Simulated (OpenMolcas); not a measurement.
# Ag³⁺ among point charges: CASSCF and CASPT2 levels and susceptibility

How does a field of 5 point charges split the states of Ag³⁺, and what χT follows?

The numbers are computed with OpenMolcas 26.06 (state-averaged CASSCF and CASPT2, spin-orbit coupling by RASSI with atomic mean-field integrals), except any that are marked as measured or tabulated.

**1. Starting point**

```
Species                           : Ag³⁺ (silver, Z = 47, 44 electrons)
Basis                             : ANO-RCC-VDZP [6s5p3d1f], 43 functions
Scalar Hamiltonian                : DKH2, point nucleus
Inactive shells                   : 1s 2s 2p 3s 3p 3d 4s 4p
Active space                      : 8 electrons in 5 orbitals (4d)
Some configurations of this space : 4d⁸
Orbitals                          : optimised for each spin and parity, averaged over all roots
```

Outer shells as boxes (Hund's rule):

4d8
```
4d [↑↓][↑↓][↑↓][↑ ][↑ ]
```

The ion sits among 5 point charges of -2 e arranged as a square pyramid (C4v), 2.24 Å from the ion, with the axial distance 2.195 Å.

The work runs as a chain of OpenMolcas steps in one folder; each step below is one input file. Labels, J, g values, rates, χT and fits are worked out afterwards by a script from the matrices that RASSI stores.

**2. One- and two-electron integrals**

The input, a.inp:

```
&GATEWAY
Coord
1

Ag 0.0 0.0 0.0
Basis=ANO-RCC-VDZP
Group=NoSym
NoMove
AngMom=0.0 0.0 0.0
AMFI
XField
5 Angstrom 0
2.240000 0.000000 0.000000 -2.000000
0.000000 2.240000 0.000000 -2.000000
-2.240000 0.000000 0.000000 -2.000000
0.000000 -2.240000 0.000000 -2.000000
0.000000 0.000000 2.195200 -2.000000
&SEWARD
```

Run with:

```sh
$ OMP_NUM_THREADS=1 MOLCAS_MEM=1689 MOLCAS_PROJECT=a pymolcas a.inp > a.log
```

The program printed:

```text
Basis set label: AG.ANO-RCC...6S5P3D1F.

      Electronic valence basis set:
      ------------------
      Associated Effective Charge  47.000000 au
      Associated Actual Charge     47.000000 au
      Nuclear Model: Point charge

      Shell  nPrim  nBasis  Cartesian Spherical Contaminant
         s      21       6        X
         p      18       5        X
         d      13       3                 X
         f       6       1                 X
                  Relativistic Douglas-Kroll-Hess integrals:
                    - DKH order of Hamiltonian: 2
                    - DKH order of Properties : 0
                  Atomic mean-field integrals
```

**3. CASSCF: triplets, 10 roots**

The input, a.inp:

```
&RASSCF
FileOrb=start.orb
Symmetry=1
Spin=3
nActEl=8 0 0
Inactive=18
Ras2=5
CIRoot=10 10 1
SDav=10
CIMx=300
Iter=120 100
PrWF=0.3
OrbListing=Nothing
MaxOrb=0
>>> COPY $Project.JobIph JOB001
```

Run with:

```sh
$ OMP_NUM_THREADS=1 MOLCAS_MEM=1689 MOLCAS_PROJECT=a pymolcas a.inp > a.log
```

start.orb holds the contracted functions of the basis, ordered by shell, or the orbitals of the step before.

The program printed, cut to the lines that bear on the results:

```text
[...]
      Number of active orbitals                  5
[...]
      Spin quantum number                      1.0
[...]
      Active orbitals                            5
[...]
      Number of CSFs                            10
      Number of root(s) required                10
[...]
      Convergence after  9 iterations
[...]
      Natural orbitals and occupation numbers for root  1
      sym 1:   2.000000   2.000000   1.000000   2.000000   1.000000
      Natural orbitals and occupation numbers for root  2
      sym 1:   1.093930   1.906070   2.000000   1.093930   1.906070
      Natural orbitals and occupation numbers for root  3
      sym 1:   1.906070   1.093930   2.000000   1.906070   1.093930
::    RASSCF root number  1 Total energy:  -5316.82149384
::    RASSCF root number  2 Total energy:  -5316.81665446
::    RASSCF root number  3 Total energy:  -5316.81665446
[...]
::    RASSCF root number  7 Total energy:  -5316.79803734
::    RASSCF root number  8 Total energy:  -5316.74754792
::    RASSCF root number  9 Total energy:  -5316.72254694
::    RASSCF root number 10 Total energy:  -5316.72254694
```

**4. CASSCF: singlets, 15 roots**

The input, a.inp:

```
&RASSCF
FileOrb=start.orb
Symmetry=1
Spin=1
nActEl=8 0 0
Inactive=18
Ras2=5
CIRoot=15 15 1
SDav=15
CIMx=300
Iter=120 100
PrWF=0.3
OrbListing=Nothing
MaxOrb=0
>>> COPY $Project.JobIph JOB002
```

The program printed, cut to the lines that bear on the results:

```text
[...]
      Number of active orbitals                  5
[...]
      Spin quantum number                      0.0
[...]
      Active orbitals                            5
[...]
      Number of CSFs                            15
      Number of root(s) required                15
[...]
      Convergence after  7 iterations
[...]
      Natural orbitals and occupation numbers for root  1
      sym 1:   1.914698   0.359149   1.837252   1.974203   1.914698
      Natural orbitals and occupation numbers for root  2
      sym 1:   1.899865   2.000000   1.899865   1.100135   1.100135
      Natural orbitals and occupation numbers for root  3
      sym 1:   1.245547   1.754453   2.000000   1.245547   1.754453
::    RASSCF root number  1 Total energy:  -5316.76902458
::    RASSCF root number  2 Total energy:  -5316.75395111
::    RASSCF root number  3 Total energy:  -5316.75097425
[...]
::    RASSCF root number 12 Total energy:  -5316.69308660
::    RASSCF root number 13 Total energy:  -5316.69308660
::    RASSCF root number 14 Total energy:  -5316.69206241
::    RASSCF root number 15 Total energy:  -5316.57017086
```

**5. State interaction with spin-orbit coupling**

The input, a.inp:

```
&RASSI
NrOfJobIphs=2 10 15
1 2 3 4 5 6 7 8 9 10
1 2 3 4 5 6 7 8 9 10 11 12 13 14 15
IphNames
JOB001
JOB002
EJob
SpinOrbit
DIPRint=1.0
SOCoupling=1000.0
Subsets=2
Property=9
'ANGMOM' 1 'ANGMOM' 2 'ANGMOM' 3 'MLTPL  1' 1 'MLTPL  1' 2 'MLTPL  1' 3
'AMFI' 1 'AMFI' 2 'AMFI' 3
SOProperty=3
'ANGMOM' 1 'ANGMOM' 2 'ANGMOM' 3
```

The program printed, cut to the lines that bear on the results:

```text
SPIN-FREE ENERGIES:
  (Shifted by EMIN (a.u.) =      -5316.8214938429)
 SF State       Relative EMIN(au)   Rel lowest level(eV)    D:o, cm**(-1)      L_eff
     1             0.0000000000        0.0000000000              0.0000         3.0
     2             0.0048393875        0.1316864415           1062.1228         3.0
     3             0.0048393875        0.1316864415           1062.1228         3.0
     4             0.0158137593        0.4303143120           3470.7190         2.7
     5             0.0185581151        0.5049920391           4073.0355         3.0
     6             0.0234565045        0.6382840042           5148.1077         3.0
     7             0.0234565045        0.6382840042           5148.1077         3.0
    11             0.0524692616        1.4277613433          11515.6718         2.8
    12             0.0675427324        1.8379313807          14823.9163         2.4
    13             0.0705195971        1.9189359936          15477.2626         2.3
[...]
Eigenvalues of complex Hamiltonian:
   -----------------------------------
  (Shifted by EMIN (a.u.) =      -5316.8214938429)
 SO State       Relative EMIN(au)   Rel lowest level(eV)    D:o, cm**(-1)     J-value
     1            -0.0099742279        0.0000000000              0.0000         3.0
     2            -0.0099742279        0.0000000000              0.0000         3.0
     3            -0.0095370622        0.0118958848             95.9468         3.4
     4            -0.0085096544        0.0398530744            321.4367         2.0
     5            -0.0076291446        0.0638129667            514.6863         1.7
     6             0.0037014293        0.3721335895           3001.4598         3.3
     7             0.0037014293        0.3721335896           3001.4598         3.3
     8             0.0044949260        0.3937257346           3175.6122         3.3
     9             0.0045779342        0.3959845046           3193.8304         3.5
    10             0.0118138078        0.5928826550           4781.9211         2.0
    11             0.0118138078        0.5928826550           4781.9211         2.0
[...]
```

These steps took 5.7 s in all on 1 thread, shared host.

States without spin-orbit coupling:

| state | degeneracy | E (cm-1) | free-ion L (%) |
| --- | --- | --- | --- |
| triplet | 1 | 0 | F (100) |
| triplet | 2 | 1062 | F (98) |
| triplet | 1 | 3471 | F (80) |
| triplet | 1 | 4073 | F (100) |
| triplet | 2 | 5148 | F (98) |
| singlet | 1 | 11516 | D (65) |
| singlet | 1 | 14824 | D (85) |
| singlet | 2 | 15477 | D (89) |
| triplet | 1 | 16229 | P (80) |
| singlet | 1 | 16364 | G (100) |
| singlet | 1 | 18149 | D (93) |
| singlet | 1 | 18486 | G (69) |
| triplet | 2 | 21716 | P (97) |
| singlet | 2 | 23030 | G (93) |
| singlet | 1 | 26951 | G (85) |
| singlet | 1 | 27471 | G (93) |
| singlet | 2 | 28182 | G (97) |
| singlet | 1 | 28407 | G (98) |
| singlet | 1 | 55159 | S (98) |

With spin-orbit coupling:

```tsv
E (cm-1)	Degeneracy	2S+1	g
0.0	2	3	0.00 0.00 5.51
95.9	1	3	
321.4	1	3	
514.7	1	3	
3001	2	3	0.00 0.00 0.03
3176	1	3	
3194	1	3	
4782	2	3	0.00 0.00 3.85
5095	1	3	
5905	1	3	
6408	2	3	0.00 0.00 0.79
7819	1	3	
7995	1	3	
8072	1	3	
9114	2	3	0.00 0.00 0.72
9290	1	3	
15001	1	1	
15846	2	3	0.00 0.00 2.78
17058	1	1	
18315	1	3	
18790	1	1	
18820	1	1	
20696	2	3	0.00 0.00 2.27
21285	1	1
```

Principal g values are given for doublets only; a zero marks a field direction without first-order Zeeman splitting.

Powder χT (cm³ K/mol): 0.99 at 2 K, 1.06 at 5 K, 1.18 at 10 K, 1.41 at 20 K, 1.98 at 50 K, 2.45 at 100 K, 2.68 at 150 K, 2.82 at 200 K, 2.92 at 250 K, 2.99 at 300 K.

**6. CASPT2: IPEA 0.25, imaginary shift 0.1 (closed shells correlated: 4s 4p)**

The input, a.inp:

```
>>> COPY JOB001 $Project.JobIph
&CASPT2
Multistate=10 1 2 3 4 5 6 7 8 9 10
NoMult
Frozen=14
IPEA=0.25
Imaginary=0.1
MaxIter=60
WThr=0.0 0.3 0.05
PrWF=0.5
NoMix
>>> COPY JOB002 $Project.JobIph
&CASPT2
Multistate=15 1 2 3 4 5 6 7 8 9 10 11 12 13 14 15
NoMult
Frozen=14
IPEA=0.25
Imaginary=0.1
MaxIter=60
WThr=0.0 0.3 0.05
PrWF=0.5
NoMix
```

The program printed:

```text
Orbital specifications:
      -----------------------

      Symmetry species                           1
                                                 a
      Frozen orbitals                           14
      Inactive orbitals                          4
      Active orbitals                            5
      Secondary orbitals                        20
      Deleted orbitals                           0
      Number of basis functions                 43
Type of calculation                        SS-CASPT2
      Fock operator                              state-specific
      IPEA shift                                 0.25
      Real shift                                 0.00
      Imaginary shift                            0.10
      The input orbitals will be transformed to quasi-canonical
Reference energy:       -5316.8214938429
      E2 (Non-variational):      -0.2880930767
      Shift correction:          -0.0001010934
      E2 (Variational):          -0.2881941701
      Total energy:           -5317.1096880130
      Residual norm:              0.0000005724
      Reference weight:           0.95091
      Contributions to the CASPT2 correlation energy
      Active & Virtual Only:         -0.1379417092
      One Inactive Excited:          -0.1123057656
      Two Inactive Excited:          -0.0378456019
Reference energy:       -5316.8166544554
      E2 (Non-variational):      -0.2898381883
      Shift correction:          -0.0001038727
      E2 (Variational):          -0.2899420610
      Total energy:           -5317.1065965164
      Residual norm:              0.0000008408
      Reference weight:           0.95020
      Contributions to the CASPT2 correlation energy
      Active & Virtual Only:         -0.1391601280
      One Inactive Excited:          -0.1126963796
      Two Inactive Excited:          -0.0379816807
::    CASPT2 Root  1     Total energy:  -5317.10968801
::    CASPT2 Root  2     Total energy:  -5317.10659652
::    CASPT2 Root  3     Total energy:  -5317.10659652
::    CASPT2 Root  4     Total energy:  -5317.09816465
::    CASPT2 Root  5     Total energy:  -5317.08985006
::    CASPT2 Root  6     Total energy:  -5317.08734618
::    CASPT2 Root  7     Total energy:  -5317.08734618
::    CASPT2 Root  8     Total energy:  -5317.04334996
::    CASPT2 Root  9     Total energy:  -5317.01807609
::    CASPT2 Root 10     Total energy:  -5317.01807605
Orbital specifications:
      -----------------------

      Symmetry species                           1
                                                 a
      Frozen orbitals                           14
      Inactive orbitals                          4
      Active orbitals                            5
      Secondary orbitals                        20
      Deleted orbitals                           0
      Number of basis functions                 43
Type of calculation                        SS-CASPT2
      Fock operator                              state-specific
      IPEA shift                                 0.25
      Real shift                                 0.00
      Imaginary shift                            0.10
      The input orbitals will be transformed to quasi-canonical
Reference energy:       -5316.7690245813
      E2 (Non-variational):      -0.2963476681
      Shift correction:          -0.0001084898
      E2 (Variational):          -0.2964561579
      Total energy:           -5317.0654807392
      Residual norm:              0.0000003368
      Reference weight:           0.94915
      Contributions to the CASPT2 correlation energy
      Active & Virtual Only:         -0.1425193273
      One Inactive Excited:          -0.1120232397
      Two Inactive Excited:          -0.0418051011
Reference energy:       -5316.7539511105
      E2 (Non-variational):      -0.2976653437
      Shift correction:          -0.0001144806
      E2 (Variational):          -0.2977798244
      Total energy:           -5317.0517309348
      Residual norm:              0.0000005065
      Reference weight:           0.94844
      Contributions to the CASPT2 correlation energy
      Active & Virtual Only:         -0.1418417314
      One Inactive Excited:          -0.1130052004
      Two Inactive Excited:          -0.0428184119
::    CASPT2 Root  1     Total energy:  -5317.06548074
::    CASPT2 Root  2     Total energy:  -5317.05173093
::    CASPT2 Root  3     Total energy:  -5317.05148205
::    CASPT2 Root  4     Total energy:  -5317.05148205
::    CASPT2 Root  5     Total energy:  -5317.04317393
::    CASPT2 Root  6     Total energy:  -5317.03652703
::    CASPT2 Root  7     Total energy:  -5317.03031267
::    CASPT2 Root  8     Total energy:  -5317.01362096
::    CASPT2 Root  9     Total energy:  -5317.01362096
::    CASPT2 Root 10     Total energy:  -5316.99369900
::    CASPT2 Root 11     Total energy:  -5316.99181722
::    CASPT2 Root 12     Total energy:  -5316.98692402
::    CASPT2 Root 13     Total energy:  -5316.98692402
::    CASPT2 Root 14     Total energy:  -5316.98557783
::    CASPT2 Root 15     Total energy:  -5316.88903528
```

This run took 2.6 s in all on 1 thread, shared host.

SS-CASPT2: lowest energy less the reference's lowest, -0.2882 hartree; reference weights 0.944 to 0.951.

States without spin-orbit coupling:

| state | degeneracy | E (cm-1) | free-ion L (%) |
| --- | --- | --- | --- |
| triplet | 1 | 0 | F (100) |
| triplet | 2 | 679 | F (98) |
| triplet | 1 | 2529 | F (80) |
| triplet | 1 | 4354 | F (100) |
| triplet | 2 | 4903 | F (98) |
| singlet | 1 | 9702 | D (65) |
| singlet | 1 | 12720 | D (85) |
| singlet | 2 | 12775 | D (89) |
| triplet | 1 | 14560 | P (80) |
| singlet | 1 | 14598 | G (100) |
| singlet | 1 | 16057 | D (93) |
| singlet | 1 | 17421 | G (69) |
| triplet | 2 | 20106 | P (97) |
| singlet | 2 | 21084 | G (93) |
| singlet | 1 | 25457 | G (85) |
| singlet | 1 | 25870 | G (93) |
| singlet | 2 | 26944 | G (97) |
| singlet | 1 | 27239 | G (98) |
| singlet | 1 | 48428 | S (98) |

With spin-orbit coupling:

```csv
E (cm-1),Degeneracy,2S+1,g
0,2,3,0.00 0.00 5.09
34,1,3,
98,1,3,
250,1,3,
2540,1,3,
2670,2,3,0.00 0.00 0.26
3120,1,3,
4600,2,3,0.00 0.00 3.94
5070,1,3,
5760,1,3,
6260,2,3,0.00 0.00 0.77
7480,1,3,
7690,1,3,
7800,1,3,
8760,2,3,0.00 0.00 0.23
9100,1,3,
13650,1,1,
14020,2,3,0.00 0.00 2.52
15440,1,1,
16820,1,3,
17100,1,1,
17180,1,1,
18800,2,3,0.00 0.00 2.40
20280,1,1,
```

Powder χT (cm³ K/mol): 0.90 at 2 K, 1.03 at 5 K, 1.25 at 10 K, 1.60 at 20 K, 2.23 at 50 K, 2.69 at 100 K, 2.91 at 150 K, 3.03 at 200 K, 3.11 at 250 K, 3.16 at 300 K.

**7. The methods side by side**

A. CASSCF
B. SS-CASPT2, IPEA 0.25, imaginary shift 0.1 (closed shells correlated: 4s 4p)

| method | ground state | first state of that spin (cm-1) | first gap with spin-orbit (cm-1) | χT at 300 K |
| --- | --- | --- | --- | --- |
| A | triplet | triplet 1062 | 95.9 | 2.99 |
| B | triplet | triplet 678.5 | 34.3 | 3.16 |

**8. Results**

```
                                            quantity                                                                        value
                                              method  SS-CASPT2, IPEA 0.25, imaginary shift 0.1 (closed shells correlated: 4s 4p)
                              spin-free ground state                                          triplet, 1-fold in its orbital part
first state of the same spin within the active space                                                          triplet at 679 cm⁻¹
                                        lowest level                                                 2-fold, g = 0.00, 0.00, 5.09
                                          next level                                                                    34.3 cm⁻¹
                                         χT at 300 K                                                               3.16 cm³ K/mol
                           effective moment at 300 K                                                                      5.03 μB
```

Cost by method:

| method | time of its own steps | time with the reference |
| --- | --- | --- |
| A. CASSCF | 5.7 s | 5.7 s |
| B. SS-CASPT2, IPEA 0.25, imaginary shift 0.1, +4s 4p | 2.6 s | 8.3 s |

Times are of one thread on a shared host.

What this shows: The spin-free ground state (triplet) comes to 100 % from free-ion F terms and keeps the highest spin of the shell. χT at 300 K is 3.16, against 1.00 cm³ K/mol for the spin alone, so orbital moment adds to it. The field of point charges can differ much from that of real complexes. Point charges carry no covalency, so the field is a model and not that of real ligands.
